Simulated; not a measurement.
# Au: rigid cleavage

Aim: for Au, open the crystal across a (0 1 1) plane.

Computed with an electronic-structure code (DFT r2SCAN, scalar-relativistic, plane waves, PAW, unless a step's input says otherwise).

**1. Starting point**

Symmetry: Im-3m, No. 229, cubic system. The conventional cell has a = 3.315 Å, b = 3.315 Å, c = 3.315 Å, α = 90.00°, β = 90.00°, γ = 90.00°. Au (site symmetry m-3m) has 8 Au at 2.87 Å in its first shell of neighbours.

Coordinates:

```cif
data_structure
_symmetry_space_group_name_H-M 'P 1'
_symmetry_Int_Tables_number 1
_cell_length_a 2.8705
_cell_length_b 2.8705
_cell_length_c 9.3749
_cell_angle_alpha 90.000
_cell_angle_beta 90.000
_cell_angle_gamma 109.471
_cell_volume 72.83
loop_
_atom_site_label
_atom_site_type_symbol
_atom_site_fract_x
_atom_site_fract_y
_atom_site_fract_z
_atom_site_occupancy
Au1 Au 0.00000 0.00000 0.00000 1
Au2 Au 0.50000 0.50000 0.25000 1
Au3 Au 0.00000 0.00000 0.50000 1
Au4 Au 0.50000 0.50000 0.75000 1
```

It goes back to an entry of the Materials Project, which need not be the stable form.

The cell is taken as given, not relaxed at this level.

**2. The undisturbed cell**

Input file input.yaml:

```yaml
crystal:
  lattice:
    - [-1.657269, 1.657269, -1.657269]
    - [-1.657269, -1.657269, 1.657269]
    - [0.0, 6.629076, 6.629076]
  atoms:
    - { symbol: Au, position: [0.0, 0.0, 0.0] }
    - { symbol: Au, position: [0.5, 0.5, 0.25] }
    - { symbol: Au, position: [0.0, 0.0, 0.5] }
    - { symbol: Au, position: [0.5, 0.5, 0.75] }
basis:
  ecutwfc: 500
kpoints:
  mp_grid: { grid: [17, 17, 5] }
hamiltonian:
  xc: r2scan
scf:
  occupations: { method: gaussian, width: 0.15 }
output:
  forces: true
  stress: true
  eigenvalues: true
```

Run with:

```
$ dft run input.yaml --threads 2 --pin off --max-ram 5120MiB --backend cpu --events-out ev --progress --plain --runs-dir out
```

The program printed (excerpt; [...] marks lines left out):

```text
Warning: RAYON_NUM_THREADS=2 ignored (pool sized by the plan → 2); use --threads N
[...]
Pseudopotentials: kind: paw
Pseudopotential: Au, paw, valence charge 19, recommended cutoff 500 eV (meta_gga), Au.paw
Functional definition: r2SCAN
[...]
Crystal: 4 atoms, lattice volume = 72.828 Å³
Basis set: ecut = 500 eV, 1849 PW (Γ), exchange–correlation on 96×96×288 points (64 copies of the dense FFT grid, shifted against one another)
Bands: 46, of which v1, the nominal top of the filled ones, is band 38 counted from 1 (37 counted from 0)
Symmetry: 32 space group operations
Space group: Im-3m (ITA 229), of the structure as read, at distance tolerance 4.2e-5 Å
k-points: 243 of 1445
[...]
SCF iter   1: F=—  HF=-52653.958226 eV  |F-HF|=—  |Δ(HF+E_count)|=         —  Δρ=1.52e-2  dr2=1.78e-1  dr2_τ=1.35e-2  ethr=1.77e-3  ⟨swp⟩=5.6  Hψ=36353  notcnv=0  defer=129
[...]
SCF iter   7: F=-52653.924911 eV  HF=-52653.924911 eV  |F-HF|=4.26e-9  |Δ(HF+E_count)|=   2.20e-8  Δρ=2.47e-6  dr2=2.54e-9  dr2_τ=1.07e-9  ethr=1.32e-10  ⟨swp⟩=9.4  Hψ=50388  notcnv=0
[...]
SCF converged after 7 iterations
Free energy (F): -52653.924911 eV
[...]
E sigma→0 (E₀):  -52653.919229 eV
Entropy (-TS):   -0.011365 eV (-2.841 meV/atom)
Fermi energy:    18.717023 eV
[...]
--- Forces (eV/Å), atoms counted from 1 ---
  atom   1  Au     0.00000000     0.00000000     0.00000000
  atom   2  Au     0.00000000    -0.00000000    -0.00000000
  atom   3  Au     0.00000000     0.00000000     0.00000000
  atom   4  Au     0.00000000    -0.00000000    -0.00000000
[...]
--- Stress (GPa, compression-positive) ---
       -4.392567       0.000000      -0.000000
        0.000000      -4.550137      -0.493987
       -0.000000      -0.493987      -4.550137
  P = ⅓ Tr σ = -4.4976 GPa (-44.976 kbar)
--- Band table (eV; the first three rows and the last of 243) ---
[...]
```

It took 9.4 s on 2 threads of AMD EPYC 9R45 (Zen 5), shared host; peak memory 1.1 GiB.

The cell is repeated 4 times, 4 atoms in all. The reference gives a free energy of -52653.9249 eV, pressure -4.50 GPa, largest force 0.000 eV/Å and gap on the mesh none (metal).

**3. The scan: rigid cleavage**

The cut lies on the cell's a–b face, a (0 1 1) plane of area 7.77 Å², between layers 2.34 Å apart (Au below, Au above); the cell is 9.4 Å thick. Vector c is lengthened by d along the normal with the atoms' Cartesian places fixed: one unrelaxed cut per cell.

**4. d = 1.00 Å**

Input file input.yaml:

```yaml
crystal:
  lattice:
    - [-1.657269, 1.657269, -1.657269]
    - [-1.657269, -1.657269, 1.657269]
    - [0.0, 7.3361827812, 7.3361827812]
  atoms:
    - { symbol: Au, position: [0.0, 0.0, 0.790662075] }
    - { symbol: Au, position: [0.5, 0.5, 0.112951725] }
    - { symbol: Au, position: [0.0, 0.0, 0.338855175] }
    - { symbol: Au, position: [0.5, 0.5, 0.564758625] }
basis:
  ecutwfc: 500
kpoints:
  mp_grid: { grid: [17, 17, 5] }
hamiltonian:
  xc: r2scan
scf:
  occupations: { method: gaussian, width: 0.15 }
output:
  forces: true
  stress: true
  eigenvalues: true
  write_density: true
  write_potential: true
  elf: true
  volumetric_format: npy
```

Run with:

```
$ dft run input.yaml --threads 2 --pin off --max-ram 5120MiB --backend cpu --events-out ev --progress --plain --runs-dir out
```

The program printed:

```text
Warning: RAYON_NUM_THREADS=2 ignored (pool sized by the plan → 2); use --threads N
Engine: dft, x86_64-unknown-linux-gnu
Pseudopotentials: kind: paw
Pseudopotential: Au, paw, valence charge 19, recommended cutoff 500 eV (meta_gga), Au.paw
Functional definition: r2SCAN
  parameter k0 = 0.174
  parameter k1 = 0.065
  parameter a1 = 4.9479
  exchange = r2scan_x(k0 = k0, k1 = k1, a1 = a1)
  correlation = r2scan_c
Crystal: 4 atoms, lattice volume = 80.596 Å³
Basis set: ecut = 500 eV, 2055 PW (Γ), exchange–correlation on 96×96×320 points (64 copies of the dense FFT grid, shifted against one another)
Bands: 46, of which v1, the nominal top of the filled ones, is band 38 counted from 1 (37 counted from 0)
Symmetry: 8 space group operations
Space group: Cmme (ITA 67), of the structure as read, at distance tolerance 4.3e-5 Å
k-points: 243 of 1445
Non-local potential: Au, projectors of the file, l = 0: 3, l = 1: 2, l = 2: 2, l = 3: 1
PAW form: soft (Blöchl's): semilocal exchange-correlation on the pseudo side does not see the compensation charge
PAW frozen core: Au, regenerated for the run's functional (the file was generated under x = pbe(κ = 0.804, μ = 0.2195149727645171), c = pbe(β = 0.06672455060314922))
PAW one-centre angular grid: Au, 590 points (default); XC on 160 Gauss nodes
Initial density: superposition of atomic densities (neutral atoms: chi_scale 0, normalization atom), corrected by the library's trained network
Initial wavefunctions: pseudopotential atomic-orbital guess
Functional: x = r2scan, c = r2scan; τ floored in thin density (d = 2e-4 eV/Å³)
SCF iter   1: F=—  HF=-52653.367490 eV  |F-HF|=—  |Δ(HF+E_count)|=         —  Δρ=1.44e-2  dr2=2.36e-1  dr2_τ=1.36e-2  ethr=1.77e-3  ⟨swp⟩=5.8  Hψ=37001  notcnv=0  defer=180
preconditioner: auto → Kerker (q_TF=auto, 2.702 Å⁻¹)  [metal: Δε(μ)=0.007 eV  Ē_g=10.375 eV  σ=0.150 eV  W_gap=0.03  n_scr=30 (ndim 8)  ℏωp=27.4 eV  f_vac=0.008  D(μ)=1.53/eV (n_scr^D=6)]
SCF iter   2: F=—  HF=-52653.330550 eV  |F-HF|=—  |Δ(HF+E_count)|=   3.69e-2  Δρ=5.53e-3  dr2=6.00e-2  dr2_τ=4.86e-3  ethr=3.11e-4  ⟨swp⟩=2.1  Hψ=18129  notcnv=0  defer=195
SCF iter   3: F=—  HF=-52653.330651 eV  |F-HF|=—  |Δ(HF+E_count)|=   1.01e-4  Δρ=2.24e-3  dr2=1.85e-2  dr2_τ=1.63e-4  ethr=7.90e-5  ⟨swp⟩=1.0  Hψ=10649  notcnv=0  defer=195
SCF iter   4: F=—  HF=-52653.330522 eV  |F-HF|=—  |Δ(HF+E_count)|=   1.28e-4  Δρ=9.61e-4  dr2=2.60e-3  dr2_τ=4.23e-5  ethr=2.43e-5  ⟨swp⟩=2.1  Hψ=19206  notcnv=0  defer=195
SCF iter   5: F=—  HF=-52653.330345 eV  |F-HF|=—  |Δ(HF+E_count)|=   1.77e-4  Δρ=3.50e-4  dr2=2.91e-4  dr2_τ=2.61e-5  ethr=3.41e-6  ⟨swp⟩=2.5  Hψ=15690  notcnv=0  defer=195
SCF iter   6: F=—  HF=-52653.330320 eV  |F-HF|=—  |Δ(HF+E_count)|=   2.54e-5  Δρ=2.10e-4  dr2=4.18e-5  dr2_τ=3.17e-6  ethr=3.83e-7  ⟨swp⟩=2.2  Hψ=19926  notcnv=0  defer=195
SCF iter   7: F=—  HF=-52653.330333 eV  |F-HF|=—  |Δ(HF+E_count)|=   1.32e-5  Δρ=6.95e-5  dr2=5.34e-6  dr2_τ=3.57e-7  ethr=5.50e-8  ⟨swp⟩=2.0  Hψ=16059  notcnv=0  defer=225
SCF iter   8: F=—  HF=-52653.330333 eV  |F-HF|=—  |Δ(HF+E_count)|=   9.06e-8  Δρ=1.38e-5  dr2=4.21e-7  dr2_τ=1.32e-8  ethr=7.03e-9  ⟨swp⟩=2.0  Hψ=15609  notcnv=0  defer=234
SCF iter   9: F=-52653.330333 eV  HF=-52653.330333 eV  |F-HF|=5.00e-9  |Δ(HF+E_count)|=   5.74e-9  Δρ=3.95e-6  dr2=2.57e-8  dr2_τ=1.29e-9  ethr=1.32e-10  ⟨swp⟩=13.6  Hψ=78828  notcnv=0
SCF 1 converged in 9 iterations: F = -52653.330333 eV  dr2 = 2.57e-8
SCF converged after 9 iterations
Free energy (F): -52653.330333 eV
Harris-Foulkes:  -52653.330333 eV  (|F-HF|=5.00e-9)
Internal energy: -52653.312592 eV  (E = F + TS)
E sigma→0 (E₀):  -52653.321462 eV
Entropy (-TS):   -0.017742 eV (-4.435 meV/atom)
Fermi energy:    16.301476 eV
--- Per-component energies (eV) ---
  E_band       = -1183.970435
  E_kinetic    = 2417.306244
  E_local      = -8823.974602  (includes V_loc(G=0)·N_el)
  E_nonlocal   = 304.715077
  E_hartree    = 3779.545489
  E_xc         = -868.601362
  E_vxc        = -1221.742473  (∫ρ·V_xc dr)
  E_paw        = -38925.865240  (= ΣΔE_a)
  E_vpaw       = -1503.109456  (= ΣTr[D̂ρ^β])
  E_aug_tail   = 0.002987  (compensation charges beyond the density's cutoff)
  E_vtau       = 83.746590  (kinetic-family band-sum trace: ∫τ·v_τ [+ j·A + Jᵃ·Aᵃ] dr)
  E_ewald      = -10535.735889
  E_core_change = -0.705295  (= ΣΔE_core)
  E_smearing   = -0.017742  (= −TS)
  E_closure    = 0.000000  (closes the sum)
  Σ components = -52653.330333   (vs F -52653.330333, Δ=0.00e0)
--- Forces (eV/Å), atoms counted from 1 ---
  atom   1  Au     0.00000000     0.15510607     0.15510607
  atom   2  Au     0.00000000    -0.15510607    -0.15510607
  atom   3  Au     0.00000000     0.04699737     0.04699737
  atom   4  Au     0.00000000    -0.04699737    -0.04699737
  max |Σ_I F_I| component: 6.94e-18 eV/Å
--- Stress (GPa, compression-positive) ---
       -7.985800      -0.000000       0.000000
        0.000000      -7.122723       0.420661
        0.000000       0.420661      -7.122723
  P = ⅓ Tr σ = -7.4104 GPa (-74.104 kbar)
--- Band table (eV; the first three rows and the last of 243) ---
  k-point 0: bands = ["-91.0347", "-91.0295", "-90.7514", "-90.7514", "-41.9676", "-41.8761", "-41.8699", "-41.8354", "-41.8212", "-41.8199", "-41.5815", "-41.5763", "-41.5752", "-41.5746", "-41.5640", "-41.5640", "7.4337", "8.7731", "9.4968", "9.6470", "10.7302", "11.0944", "11.4388", "11.6100", "11.6760", "11.9164", "12.0287", "12.2468", "12.8439", "13.1406", "13.2139", "13.3879", "13.4300", "13.4653", "13.4753", "13.7644", "13.7695", "13.7952", "14.6159", "16.1449", "17.4721", "24.9690", "26.8256", "29.7625", "31.0270", "31.4696"]
  k-point 1: bands = ["-91.0347", "-91.0295", "-90.7514", "-90.7514", "-41.9676", "-41.8761", "-41.8699", "-41.8354", "-41.8212", "-41.8199", "-41.5810", "-41.5768", "-41.5752", "-41.5747", "-41.5640", "-41.5640", "7.4624", "8.6649", "9.5458", "9.6637", "10.7316", "11.0885", "11.4499", "11.6033", "11.6761", "11.9092", "11.9236", "12.5504", "12.8140", "13.1414", "13.2225", "13.3879", "13.4296", "13.4652", "13.4729", "13.7659", "13.7938", "13.8158", "14.5915", "15.3928", "18.3182", "23.9220", "27.9472", "29.8082", "31.1366", "31.2493"]
  k-point 2: bands = ["-91.0347", "-91.0295", "-90.7514", "-90.7514", "-41.9676", "-41.8761", "-41.8699", "-41.8354", "-41.8212", "-41.8199", "-41.5799", "-41.5778", "-41.5751", "-41.5747", "-41.5640", "-41.5640", "7.5158", "8.5090", "9.5843", "9.7051", "10.7340", "11.0793", "11.4696", "11.5904", "11.6761", "11.8352", "11.9358", "12.7686", "13.0267", "13.1389", "13.3011", "13.3879", "13.4342", "13.4651", "13.4716", "13.7687", "13.7912", "13.8926", "14.4466", "14.5468", "19.4372", "22.6275", "29.4974", "29.8988", "30.9673", "31.3778"]
  k-point 242: bands = ["-91.0249", "-91.0205", "-90.7419", "-90.7419", "-41.9968", "-41.9760", "-41.9433", "-41.9336", "-41.9058", "-41.8608", "-41.7296", "-41.7292", "-41.6468", "-41.6464", "-41.5601", "-41.5585", "9.8217", "10.0713", "10.1563", "10.5593", "10.6171", "10.8698", "10.9812", "11.8853", "12.1405", "12.8854", "13.0176", "13.0698", "13.2303", "13.6896", "14.0656", "14.1347", "14.4709", "14.6374", "14.8876", "14.8994", "16.8454", "17.9677", "19.9639", "20.3174", "20.5508", "21.0903", "22.0484", "22.8108", "23.8941", "25.1730"]
```

Wall time 16 s (2 threads of AMD EPYC 9R45 (Zen 5), shared host); peak memory 1.1 GiB.

The maps below are laid out on this run's own conventional cell (a, b, c = 3.315, 4.687, 10.375 Å).

Density in a lattice plane of the grid's cell (edges 3.31 and 10.37 Å, at 0.000 of the third edge), which holds Au.

Ten even steps from ' ' (0.05 e/Å³) to '@' (14.28 e/Å³):
```
                
                
--::          ::
@@**..      ..**
**--          --
                
        ..      
      ==##==    
    ..++@@++..  
      ..::..    
                
--::          ::
@@**..      ..**
**==          ==
                
        ..      
      ==**==    
    ..**@@**..  
      ..--..    
                
```
Columns run along the first of these edges and rows up along the second, over one cell in 8 and 20 even steps from the bottom left corner. Atoms in the plane (fractional): Au at (0.00, 0.79), Au at (0.50, 0.11), Au at (0.00, 0.34), Au at (0.50, 0.56).

ELF in the same plane.

Ten even steps from ' ' (0.08) to '@' (0.77):
```
                
--::..      ..::
****--..  ..--**
@@##++::  ::++##
##**==..  ..==**
==--::......::--
....::--==--::..
  ..==##%%##==..
  ::++##@@##++::
....--++**++--..
::::..::::::..::
**++--......--++
@@##++::  ::++##
##**==..  ..==**
==--::......::--
....::======::..
  ::==######==::
  ::++##@@##++::
  ..--******--..
    ..::--::..  
```
Columns run along the first of these edges and rows up along the second, over one cell in 8 and 20 even steps from the bottom left corner. Atoms in the plane (fractional): Au at (0.00, 0.79), Au at (0.50, 0.11), Au at (0.00, 0.34), Au at (0.50, 0.56).

Both are smooth fields of the valence electrons: close to the nuclei they are not physical.

**5. At d = 3.00 Å**

Input file input.yaml:

```yaml
crystal:
  lattice:
    - [-1.657269, 1.657269, -1.657269]
    - [-1.657269, -1.657269, 1.657269]
    - [0.0, 8.7503963436, 8.7503963436]
  atoms:
    - { symbol: Au, position: [0.0, 0.0, 0.662877574] }
    - { symbol: Au, position: [0.5, 0.5, 0.0946967963] }
    - { symbol: Au, position: [0.0, 0.0, 0.2840903889] }
    - { symbol: Au, position: [0.5, 0.5, 0.4734839814] }
basis:
  ecutwfc: 500
kpoints:
  mp_grid: { grid: [17, 17, 5] }
hamiltonian:
  xc: r2scan
scf:
  occupations: { method: gaussian, width: 0.15 }
output:
  forces: true
  stress: true
  eigenvalues: true
```

Run with:

```
$ dft run input.yaml --threads 2 --pin off --max-ram 5120MiB --backend cpu --events-out ev --progress --plain --runs-dir out
```

The program printed (excerpt; [...] marks lines left out):

```text
[...]
SCF converged after 8 iterations
Free energy (F): -52652.983150 eV
[...]
E sigma→0 (E₀):  -52652.974744 eV
Entropy (-TS):   -0.016811 eV (-4.203 meV/atom)
Fermi energy:    12.835247 eV
[...]
--- Forces (eV/Å), atoms counted from 1 ---
  atom   1  Au     0.00000000    -0.12143198    -0.12143198
  atom   2  Au     0.00000000     0.12143198     0.12143198
  atom   3  Au     0.00000000     0.07661329     0.07661329
  atom   4  Au     0.00000000    -0.07661329    -0.07661329
[...]
--- Stress (GPa, compression-positive) ---
       -6.801994       0.000000      -0.000000
        0.000000      -5.050514       1.960186
       -0.000000       1.960186      -5.050514
  P = ⅓ Tr σ = -5.6343 GPa (-56.343 kbar)
--- Band table (eV; the first three rows and the last of 243) ---
[...]
```

Run time: 15 s. Hardware: 2 threads of AMD EPYC 9R45 (Zen 5), shared host; peak memory 1.2 GiB.

**6. At d = 0.50 Å**

Input file input.yaml:

```yaml
crystal:
  lattice:
    - [-1.657269, 1.657269, -1.657269]
    - [-1.657269, -1.657269, 1.657269]
    - [0.0, 6.9826293906, 6.9826293906]
  atoms:
    - { symbol: Au, position: [0.0, 0.0, 0.8306958848] }
    - { symbol: Au, position: [0.5, 0.5, 0.1186708407] }
    - { symbol: Au, position: [0.0, 0.0, 0.3560125221] }
    - { symbol: Au, position: [0.5, 0.5, 0.5933542034] }
basis:
  ecutwfc: 500
kpoints:
  mp_grid: { grid: [17, 17, 5] }
hamiltonian:
  xc: r2scan
scf:
  occupations: { method: gaussian, width: 0.15 }
output:
  forces: true
  stress: true
  eigenvalues: true
  write_density: true
  write_potential: true
  elf: true
  volumetric_format: npy
```

Run with:

```
$ dft run input.yaml --threads 2 --pin off --max-ram 5120MiB --backend cpu --events-out ev --progress --plain --runs-dir out
```

The program printed (excerpt; [...] marks lines left out):

```text
[...]
SCF converged after 9 iterations
Free energy (F): -52653.622592 eV
[...]
E sigma→0 (E₀):  -52653.614905 eV
Entropy (-TS):   -0.015375 eV (-3.844 meV/atom)
Fermi energy:    17.441011 eV
[...]
--- Forces (eV/Å), atoms counted from 1 ---
  atom   1  Au    -0.00000000     0.30510816     0.30510816
  atom   2  Au     0.00000000    -0.30510816    -0.30510816
  atom   3  Au     0.00000000     0.01523721     0.01523721
  atom   4  Au    -0.00000000    -0.01523721    -0.01523721
[...]
--- Stress (GPa, compression-positive) ---
       -7.516147       0.000000      -0.000000
        0.000000      -7.344894      -0.753930
       -0.000000      -0.753930      -7.344894
  P = ⅓ Tr σ = -7.4020 GPa (-74.020 kbar)
--- Band table (eV; the first three rows and the last of 243) ---
[...]
```

Run time: 16 s. Hardware: 2 threads of AMD EPYC 9R45 (Zen 5), shared host; peak memory 1.1 GiB.

The maps below are laid out on this run's own conventional cell (a, b, c = 3.315, 4.687, 9.875 Å).

Density in a lattice plane of the grid's cell (edges 3.31 and 9.87 Å, at 0.000 of the third edge), which holds Au.

Ten even steps from ' ' (0.10 e/Å³) to '@' (14.49 e/Å³):
```
                
::..          ..
@@++..      ..++
##==..      ..==
..              
                
      ::==::    
    ..**@@**..  
      --**--    
                
                
**--          --
@@**..      ..**
==::          ::
                
        ..      
    ..==##==..  
    ..++@@++..  
      ..::..    
                
```
Columns run along the first of these edges and rows up along the second, over one cell in 8 and 20 even steps from the bottom left corner. Atoms in the plane (fractional): Au at (0.00, 0.83), Au at (0.50, 0.12), Au at (0.00, 0.36), Au at (0.50, 0.59).

ELF in the same plane.

Ten even steps from '0' (0.12) to '9' (0.78):
```
21000001
65210125
97510157
87410147
54210124
11122211
01366631
01579751
01467641
11134311
43111113
76410146
97510157
66310136
22111112
01245421
01478741
01579751
01356531
00012100
```
Columns run along the first of these edges and rows up along the second, over one cell in 8 and 20 even steps from the bottom left corner. Atoms in the plane (fractional): Au at (0.00, 0.83), Au at (0.50, 0.12), Au at (0.00, 0.36), Au at (0.50, 0.59).

Both are smooth fields of the valence electrons: close to the nuclei they are not physical.

**7. d = 2.00 Å**

Input file input.yaml:

```yaml
crystal:
  lattice:
    - [-1.657269, 1.657269, -1.657269]
    - [-1.657269, -1.657269, 1.657269]
    - [0.0, 8.0432895624, 8.0432895624]
  atoms:
    - { symbol: Au, position: [0.0, 0.0, 0.7211528884] }
    - { symbol: Au, position: [0.5, 0.5, 0.1030218412] }
    - { symbol: Au, position: [0.0, 0.0, 0.3090655236] }
    - { symbol: Au, position: [0.5, 0.5, 0.515109206] }
basis:
  ecutwfc: 500
kpoints:
  mp_grid: { grid: [17, 17, 5] }
hamiltonian:
  xc: r2scan
scf:
  occupations: { method: gaussian, width: 0.15 }
output:
  forces: true
  stress: true
  eigenvalues: true
```

Run with:

```
$ dft run input.yaml --threads 2 --pin off --max-ram 5120MiB --backend cpu --events-out ev --progress --plain --runs-dir out
```

The program printed (excerpt; [...] marks lines left out):

```text
Warning: RAYON_NUM_THREADS=2 ignored (pool sized by the plan → 2); use --threads N
[...]
Pseudopotentials: kind: paw
Pseudopotential: Au, paw, valence charge 19, recommended cutoff 500 eV (meta_gga), Au.paw
Functional definition: r2SCAN
[...]
Crystal: 4 atoms, lattice volume = 88.365 Å³
Basis set: ecut = 500 eV, 2239 PW (Γ), exchange–correlation on 96×96×360 points (64 copies of the dense FFT grid, shifted against one another)
Bands: 46, of which v1, the nominal top of the filled ones, is band 38 counted from 1 (37 counted from 0)
Symmetry: 8 space group operations
Space group: Cmme (ITA 67), of the structure as read, at distance tolerance 4.5e-5 Å
k-points: 243 of 1445
[...]
SCF iter   1: F=—  HF=-52653.093244 eV  |F-HF|=—  |Δ(HF+E_count)|=         —  Δρ=1.37e-2  dr2=2.33e-1  dr2_τ=1.41e-2  ethr=1.77e-3  ⟨swp⟩=6.0  Hψ=38216  notcnv=0  defer=165
[...]
SCF iter   8: F=-52653.056859 eV  HF=-52653.056859 eV  |F-HF|=2.60e-9  |Δ(HF+E_count)|=   8.95e-8  Δρ=4.30e-6  dr2=1.80e-8  dr2_τ=9.72e-10  ethr=1.32e-10  ⟨swp⟩=10.1  Hψ=48516  notcnv=0
[...]
SCF converged after 8 iterations
Free energy (F): -52653.056859 eV
[...]
E sigma→0 (E₀):  -52653.049072 eV
Entropy (-TS):   -0.015573 eV (-3.893 meV/atom)
Fermi energy:    14.411810 eV
[...]
--- Forces (eV/Å), atoms counted from 1 ---
  atom   1  Au     0.00000000    -0.05512204    -0.05512204
  atom   2  Au     0.00000000     0.05512204     0.05512204
  atom   3  Au     0.00000000     0.07409517     0.07409517
  atom   4  Au     0.00000000    -0.07409517    -0.07409517
[...]
--- Stress (GPa, compression-positive) ---
       -7.384766       0.000000       0.000000
       -0.000000      -5.889536       1.582921
        0.000000       1.582921      -5.889536
  P = ⅓ Tr σ = -6.3879 GPa (-63.879 kbar)
--- Band table (eV; the first three rows and the last of 243) ---
[...]
```

Run time: 15 s. Hardware: 2 threads of AMD EPYC 9R45 (Zen 5), shared host; peak memory 1.2 GiB.

[end of part 1 of 2]
